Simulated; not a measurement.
# KCaCl3 (Pm-3m): projected density of states from a Python script

Wanted for KCaCl3 (Pm-3m): a projected density of states.

All numbers are computed with an electronic-structure code through its Python package. Level of theory: DFT PBEsol, plane waves, PAW.

## Step 1: The structure

The structure is cubic, space group Pm-3m (No. 221). Conventional cell: a = 5.394 Å, b = 5.394 Å, c = 5.394 Å, α = 90.00°, β = 90.00°, γ = 90.00°. Around K (site symmetry m-3m) lie 12 Cl at 3.81 Å. Ca (site symmetry m-3m) is surrounded by 6 Cl at 2.70 Å. Around Cl (site symmetry 4/mmm) lie 2 Ca at 2.70 Å and 4 K at 3.81 Å.

The script holds or builds the structure itself.

## Step 2: Script

pdos.py reads:

```python
import sys
import warnings

import dft as az
import matplotlib.pyplot as plt
import numpy as np


def main() -> None:
    warnings.simplefilter("ignore", az.DeckWarning)

    kcacl3 = (
        az.Lattice.cubic(5.393523)
        .space_group(221)
        .atom("K", [0.0, 0.0, 0.0])
        .atom("Ca", [0.5, 0.5, 0.5])
        .atom("Cl", [0.0, 0.5, 0.5])
    )

    model = (
        kcacl3.calculation()
        .functional("PBEsol")
        .scf(tolerance=1e-05, algorithm="density_mixing", self_checks="low")
        .occupations("fixed")
        .kpoints(2)
        .basis(14 * az.Ha)
        .scf(extra_bands=16)
        .density_of_states(projected=True, method="smearing", broadening_width=0.15, energy_step=0.1)
    )
    try:
        outcome = model.run(threads=1, backend="cpu")
    except az.NonConvergedError as error:
        sys.exit(f"no convergence: {error}")
    except az.RefusalError as error:
        sys.exit(f"input refused: {error}")
    rep = outcome.report

    dos = outcome.density_of_states()
    energy = np.asarray(dos.energies_ev) - dos.fermi_ev
    curves = {}
    for site in outcome.projected_density_of_states().sites:
        for shell in site.shells:
            weight = sum(np.sum(curve.g_bin_mean_per_ev, axis=0) for curve in shell.curves)
            name = f"{site.species} {shell.label}"
            curves[name] = curves.get(name, 0) + weight

    window = (energy > -6) & (energy < 4)
    fig, ax = plt.subplots(figsize=(5.5, 3.5))
    for name, g in curves.items():
        if g[window].max() > 0.05:
            ax.plot(energy[window], g[window], label=name, lw=1)
            print(f"{name:8s} peak {g[window].max():7.3f} states/eV at {energy[window][g[window].argmax()]:6.2f} eV")
    ax.set(xlabel="E - E_F (eV)", ylabel="states/eV")
    ax.legend(fontsize=7)
    fig.tight_layout()
    fig.savefig("pdos.png", dpi=100)


if __name__ == "__main__":
    main()
```

## Step 3: The calls as engine input

The engine receives this input:

```yaml
crystal:
  lattice:
    bravais: cubic
    a: 5.393523
  space_group: 221
  atoms:
    - { symbol: K, position: [0.0, 0.0, 0.0] }
    - { symbol: Ca, position: [0.5, 0.5, 0.5] }
    - { symbol: Cl, position: [0.0, 0.5, 0.5] }
basis:
  ecutwfc: 380.959407443832
kpoints:
  mp_grid:
    grid: [2, 2, 2]
hamiltonian:
  xc: pbesol
scf:
  algorithm: density_mixing
  n_extra_bands: 16
  self_checks: low
  convergence:
    dr2_threshold: 1.0e-05
  occupations:
    method: fixed
output:
  dos:
    de: 0.1
    method:
      smearing:
        sigma: 0.15
    projected: true
```

## Step 4: Running it

Started as:

```
> python pdos.py
```

The log of the run:

```text
K 4S     peak   0.269 states/eV at  -1.75 eV
Ca 4S    peak   0.291 states/eV at  -2.25 eV
Ca 3P    peak   0.084 states/eV at  -1.45 eV
Cl 3P    peak  16.601 states/eV at  -0.85 eV
```

Run time: 2.8 s. Hardware: 1 thread of Arm Neoverse V1, shared host; peak memory 0.41 GiB.

Lines on the test bed's own set-up are left out of the output.

## Step 5: What the engine kept of the run

The report of the run holds:

```
                                                                  item        value
                                                     SCF cycles in all            6
                                                       k-points solved            4
                                                           plane waves         2601
                                                                 bands           36
                                                     valence electrons           40
                                                      free energy (eV)  -6503.09149
                                                      Fermi level (eV)        1.082
lowest empty less highest filled level on the mesh, by band count (eV)        4.639
```

## Step 6: Density of states

From dos.tsv among the run's results, states per cell in windows of 2 eV from the Fermi level (on a coarse mesh the curve is spiky, and it ends where the bands solved end):

| from | to | states |
| --- | --- | --- |
| -10 | -8 | 0.00 |
| -8 | -6 | 0.00 |
| -6 | -4 | 0.00 |
| -4 | -2 | 1.08 |
| -2 | 0 | 16.19 |
| 0 | 2 | 0.74 |
| 2 | 4 | 0.00 |
| 4 | 6 | 1.75 |
| 6 | 8 | 12.67 |

## Step 7: Outcome

```
       quantity                               value
    free energy  -6503.0915 eV (-1300.6183 eV/atom)
gap on the mesh                             4.64 eV
```

**Reading.** On the mesh the gap is 4.64 eV; the true edges may lie between its points. Semilocal functionals usually give gaps below the measured ones. Reading the output:
- The cutoff lies under the one recommended for these potentials.
- Energy and stress may still move on a finer k-point mesh.
- The empty d shell of the heavier alkali and alkaline-earth atoms, which makes much of a conduction band, may have no channel.
- Peaks are the largest values inside the energy window taken; deeper bands lie outside it.
- The crystal has a gap of about 4.64 eV on the mesh; any density of states at or just above the Fermi level is the tail of the broadening.
- This cell is a computed structure, which may not be the phase found in nature.
- Curves are summed over the cell's atoms. Only shells that the potentials hold have channels, so projections don't add up to the total, least of all where a shell is missing (p of most metals); heights and places of peaks move with the mesh.
- The density of states is complete only as far up as bands were computed.
